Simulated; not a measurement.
# YAs: response to strain

Aim: deform YAs (equal xy, yz and zx engineering shear strains of -1 %) and compute stress, forces and field gradients with LAPW, PAW and all-electron datasets made for the crystal.

Computed with an electronic-structure code (DFT PBEsol, scalar-relativistic, unless a step's input says otherwise).

**1. The structure to begin with**

It takes space group Fm-3m (No. 225, cubic). The conventional cell has a = 5.786 Å, b = 5.786 Å, c = 5.786 Å, α = 90.00°, β = 90.00°, γ = 90.00°. Y (site symmetry m-3m) has 6 As at 2.89 Å as nearest neighbours. Around As (site symmetry m-3m) lie 6 Y at 2.89 Å.

Coordinates:

```cif
data_structure
_symmetry_space_group_name_H-M 'Fm-3m'
_symmetry_Int_Tables_number 225
_cell_length_a 5.7860
_cell_length_b 5.7860
_cell_length_c 5.7860
_cell_angle_alpha 90.000
_cell_angle_beta 90.000
_cell_angle_gamma 90.000
_cell_volume 193.70
loop_
_atom_site_label
_atom_site_type_symbol
_atom_site_symmetry_multiplicity
_atom_site_Wyckoff_symbol
_atom_site_fract_x
_atom_site_fract_y
_atom_site_fract_z
_atom_site_occupancy
Y1 Y 4 a 0.00000 0.00000 0.00000 1
As1 As 4 b 0.50000 0.00000 0.00000 1
```

The file gives the conventional cell by its symmetry; the runs use the cell typed in the input.

Atoms are numbered in the order of the input: Y1, As2.

**2. After the deformation**

Space group Fm-3m before, R-3m after.

**3. LAPW, all electrons**

input.yaml reads:

```yaml
crystal:
  lattice:
    - [-0.02893, 2.878535, 2.878535]
    - [2.878535, -0.02893, 2.878535]
    - [2.878535, 2.878535, -0.02893]
  atoms:
    - { symbol: "Y", position: [0.0, 0.0, 0.0] }
    - { symbol: As, position: [0.5, 0.5, 0.5] }
kpoints:
  mp_grid: { grid: [12, 12, 12] }
  band_path:
    path:
      - [0.0, 0.0, 0.0]
      - [0.5, 0.5, 0.5]
      - [0.2525443832, 0.5, 0.7474556168]
      - [-0.2525443832, 0.2525443832, 0.5]
      - [0.0, 0.0, 0.5]
      - [0.0, 0.0, 0.0]
      - [-0.3762721916, 0.0, 0.3762721916]
      - [0.0, 0.3762721916, 0.6237278084]
      - [0.0, 0.5, 0.5]
    npoints: 5
scf:
  occupations: { method: fermi_dirac, width: 0.05 }
hamiltonian:
  xc: pbesol
  pseudopotentials: { kind: all_electron, lapw: { basis_error: 0.00025 } }
output:
  forces: true
  stress: true
  eigenvalues: true
```

Launch:

```console
$ dft run input.yaml --threads 1 --pin off --max-ram 3072MiB --backend cpu --events-out ev --progress --plain --runs-dir out
```

Standard output, shortened:

```text
LAPW: plane waves up to 7.803 Å⁻¹, error target 2.5e-4 eV per atom; small_component_spin mean_spin; As in spheres of 1.448 Å, 23 of its electrons in bands, Dirac shells []; Y in spheres of 1.445 Å, 29 of its electrons in bands, Dirac shells []
[...]
Pseudopotentials: kind: all_electron
Pseudopotential: Y, LAPW, valence charge 29, Koelling and Harmon's equation, gaussian nucleus
Pseudopotential: As, LAPW, valence charge 23, Koelling and Harmon's equation, gaussian nucleus
Functional definition: PBEsol
[...]
Crystal: 2 atoms, lattice volume = 48.422 Å³
Basis set: ecut = 232.00539084891776 eV, 393 PW (Γ), exchange–correlation at level 2
Bands: 32, of which v1, the nominal top of the filled ones, is band 26 counted from 1 (25 counted from 0)
Symmetry: 12 space group operations
Space group: R-3m (ITA 166), of the structure as read, at distance tolerance 3.6e-5 Å
k-points: 189 of 1728
[...]
SCF iter   1: F=—  HF=-153550.015035 eV  |F-HF|=—  |Δ(HF+E_count)|=         —  Δρ=2.98e-2  dr2=8.81e-1  ethr=1.69e-3  ⟨swp⟩=2.0  Hψ=36037  notcnv=0
[...]
the basis was enlarged: its passes take 242.4 KiB over the memory plan, 1 of 1 planned eigensolver slots
[...]
SCF iter   7: F=-153549.749121 eV  HF=-153549.749121 eV  |F-HF|=3.90e-9  |Δ(HF+E_count)|=   5.44e-7  Δρ=5.01e-6  dr2=1.59e-8  ethr=9.36e-10  ⟨swp⟩=2.7  Hψ=18308  notcnv=0
[...]
NSCF: frozen V_eff on 41 k-points
SCF converged after 7 iterations
Free energy (F): -153549.749121 eV
[...]
E sigma→0 (E₀):  -153549.748086 eV
Entropy (-TS):   -0.002069 eV (-1.034 meV/atom)
Fermi energy:    11.885643 eV
[...]
--- Forces (eV/Å), atoms counted from 1 ---
  atom   1  Y      0.00000000    -0.00000000     0.00000000
  atom   2  As    -0.00000000    -0.00000000     0.00000000
[...]
--- Stress (GPa, compression-positive) ---
       -1.559296       0.384178       0.384178
        0.384178      -1.559296       0.384178
        0.384178       0.384178      -1.559296
  P = ⅓ Tr σ = -1.5593 GPa (-15.593 kbar)
--- Band table (eV; the first three rows and the last of 189) ---
[...]
```

Wall time 59 s (1 thread of Arm Neoverse V1, shared host); peak memory 0.82 GiB.

Result: pressure -1.56 GPa; no gap.

**4. PAW with frozen cores**

input.yaml reads:

```yaml
crystal:
  lattice:
    - [-0.02893, 2.878535, 2.878535]
    - [2.878535, -0.02893, 2.878535]
    - [2.878535, 2.878535, -0.02893]
  atoms:
    - { symbol: "Y", position: [0.0, 0.0, 0.0] }
    - { symbol: As, position: [0.5, 0.5, 0.5] }
kpoints:
  mp_grid: { grid: [12, 12, 12] }
scf:
  occupations: { method: fermi_dirac, width: 0.05 }
hamiltonian:
  xc: pbesol
  pseudopotentials: { kind: paw }
output:
  forces: true
  stress: true
  eigenvalues: true
  efg: { contact_densities: true }
```

Launch:

```console
$ dft run input.yaml --threads 1 --pin off --max-ram 3072MiB --backend cpu --events-out ev --progress --plain --runs-dir out
```

Standard output, shortened:

```text
Y: output.efg is read without spin–orbit coupling, which moves field gradients at and beside such atoms by some per cent and up to a factor of two; PAW files take it under magnetization.noncollinear and magnetization.spin_orbit
[...]
Pseudopotentials: kind: paw
Pseudopotential: Y, paw, valence charge 11, recommended cutoff 420 eV (normal)
Pseudopotential: As, paw, valence charge 15, recommended cutoff 420 eV (normal)
[... 1 set-up line as earlier in the session ...]
[...]
Crystal: 2 atoms, lattice volume = 48.422 Å³
Basis set: ecut = 420 eV, 941 PW (Γ), exchange–correlation on 60×60×60 points (8 copies of the dense FFT grid, shifted against one another)
Bands: 17, of which v1, the nominal top of the filled ones, is band 13 counted from 1 (12 counted from 0)
[... 2 set-up lines as earlier in the session ...]
k-points: 189 of 1728
[...]
  atom   1  Y      0.00000000     0.00000000     0.00000000
  atom   2  As     0.00000000    -0.00000000     0.00000000
[...]
--- Stress (GPa, compression-positive) ---
       -1.562650       0.384227       0.384227
        0.384227      -1.562650       0.384227
        0.384227       0.384227      -1.562650
  P = ⅓ Tr σ = -1.5626 GPa (-15.626 kbar)
--- PAW observables at the nuclei: V_zz in 10²¹ V/m², potentials from the cell's mean, atoms counted from 1 ---
  atom   1  Y  V_zz =    +0.090691   η = 0.0000   by run symmetry: allowed
            electrostatic potential = -5715.831789 V   contact ρ = 443146.109182 e/Å³
  atom   2  As V_zz =    -0.030315   η = 0.0000   by run symmetry: allowed
            electrostatic potential = -4517.745026 V   contact ρ = 235046.500546 e/Å³
--- Band table (eV; the first three rows and the last of 189) ---
  k-point 0: bands = ["-31.6504", "-23.8468", "-23.8468", "-23.8318", "-23.8317", "-23.8317", "-11.6235", "-11.6235", "-11.6205", "-0.4085", "11.0708", "11.0708", "11.1711", "11.9191", "11.9191", "12.0490", "12.7620"]
[...]
```

Run time: 8.9 s. Hardware: 1 thread of Arm Neoverse V1, shared host; peak memory 0.46 GiB.

Result: pressure -1.56 GPa; no gap; Vzz Y1 0.09 (η = 0.00), As2 -0.03 (η = 0.00) (10²¹ V/m²).

**5. Datasets made for this crystal**

input.yaml: that of step 4 with these lines changed.

```diff
@@ -14,3 +14,3 @@
   xc: pbesol
-  pseudopotentials: { kind: paw }
+  pseudopotentials: { kind: all_electron, datasets: crystal }
 output:
```

Launch:

```console
$ dft run input.yaml --threads 1 --pin off --max-ram 3072MiB --backend cpu --events-out ev --progress --plain --runs-dir out
```

Standard output, shortened:

```text
[...]
Y: output.efg is read without spin–orbit coupling, which moves field gradients at and beside such atoms by some per cent and up to a factor of two; PAW files take it under magnetization.noncollinear and magnetization.spin_orbit
[...]
[... 1 set-up line as earlier in the session ...]
Pseudopotential: Y, paw, valence charge 11, recommended cutoff 300 eV (normal), Koelling and Harmon's equation, gaussian nucleus
Pseudopotential: As, paw, valence charge 15, recommended cutoff 300 eV (normal), Koelling and Harmon's equation, gaussian nucleus
[... 1 set-up line as earlier in the session ...]
[...]
Crystal: 2 atoms, lattice volume = 48.422 Å³
Basis set: ecut = 300 eV, 543 PW (Γ), exchange–correlation on 48×48×48 points (8 copies of the dense FFT grid, shifted against one another)
Bands: 17, of which v1, the nominal top of the filled ones, is band 13 counted from 1 (12 counted from 0)
[... 1 set-up line as earlier in the session ...]
[...]
--- Forces (eV/Å), atoms counted from 1 ---
  atom   1  Y      0.00000000     0.00000000     0.00000000
  atom   2  As     0.00000000     0.00000000     0.00000000
[...]
--- Stress (GPa, compression-positive) ---
       -1.559626       0.384166       0.384166
        0.384166      -1.559626       0.384166
        0.384166       0.384166      -1.559626
  P = ⅓ Tr σ = -1.5596 GPa (-15.596 kbar)
--- PAW observables at the nuclei: V_zz in 10²¹ V/m², potentials from the cell's mean, atoms counted from 1 ---
  atom   1  Y  V_zz =    +0.091562   η = 0.0000   by run symmetry: allowed
            electrostatic potential = -5713.926702 V   contact ρ = 443210.917954 e/Å³
  atom   2  As V_zz =    -0.029663   η = 0.0000   by run symmetry: allowed
            electrostatic potential = -4516.060202 V   contact ρ = 235115.667854 e/Å³
--- Band table (eV; the first three rows and the last of 189) ---
  k-point 0: bands = ["-30.3696", "-22.5638", "-22.5638", "-22.5487", "-22.5487", "-22.5487", "-10.3416", "-10.3416", "-10.3386", "0.8725", "12.3517", "12.3517", "12.4521", "13.2000", "13.2000"]
[...]
```

Run time: 33 s. Hardware: 1 thread of Arm Neoverse V1, shared host; peak memory 0.72 GiB.

Read from it: pressure -1.56 GPa; no gap; Vzz Y1 0.09 (η = 0.00), As2 -0.03 (η = 0.00) (10²¹ V/m²).

**6. Stress and forces compared**

Stress (GPa, compression positive):

| method | xx | yy | zz | yz | xz | xy |
| --- | --- | --- | --- | --- | --- | --- |
| LAPW | -1.56 | -1.56 | -1.56 | 0.38 | 0.38 | 0.38 |
| PAW | -1.56 | -1.56 | -1.56 | 0.38 | 0.38 | 0.38 |
| crystal datasets | -1.56 | -1.56 | -1.56 | 0.38 | 0.38 | 0.38 |

| method | pressure (GPa) | Vzz Y1 (10²¹ V/m²) | Vzz As2 (10²¹ V/m²) | SCF cycles, all passes |
| --- | --- | --- | --- | --- |
| LAPW | -1.56 | – | – | 7 |
| PAW | -1.56 | 0.09 | -0.03 | 6 |
| crystal datasets | -1.56 | 0.09 | -0.03 | 13 |

**7. What came out**

```
                                 quantity                                              value
                                 pressure  LAPW -1.56, PAW -1.56, crystal datasets -1.56 GPa
largest shear or deviatoric stress (LAPW)                                           0.38 GPa
```

What this shows: The largest part of the stress beyond the pressure is 0.38 GPa in size; the atoms are carried along and not relaxed. No run of the undeformed cell stands beside it, so the pressure holds what the given cell had before the change. PAW: stress within 0.01 GPa of LAPW. Crystal datasets: stress within 0.01 GPa of LAPW.
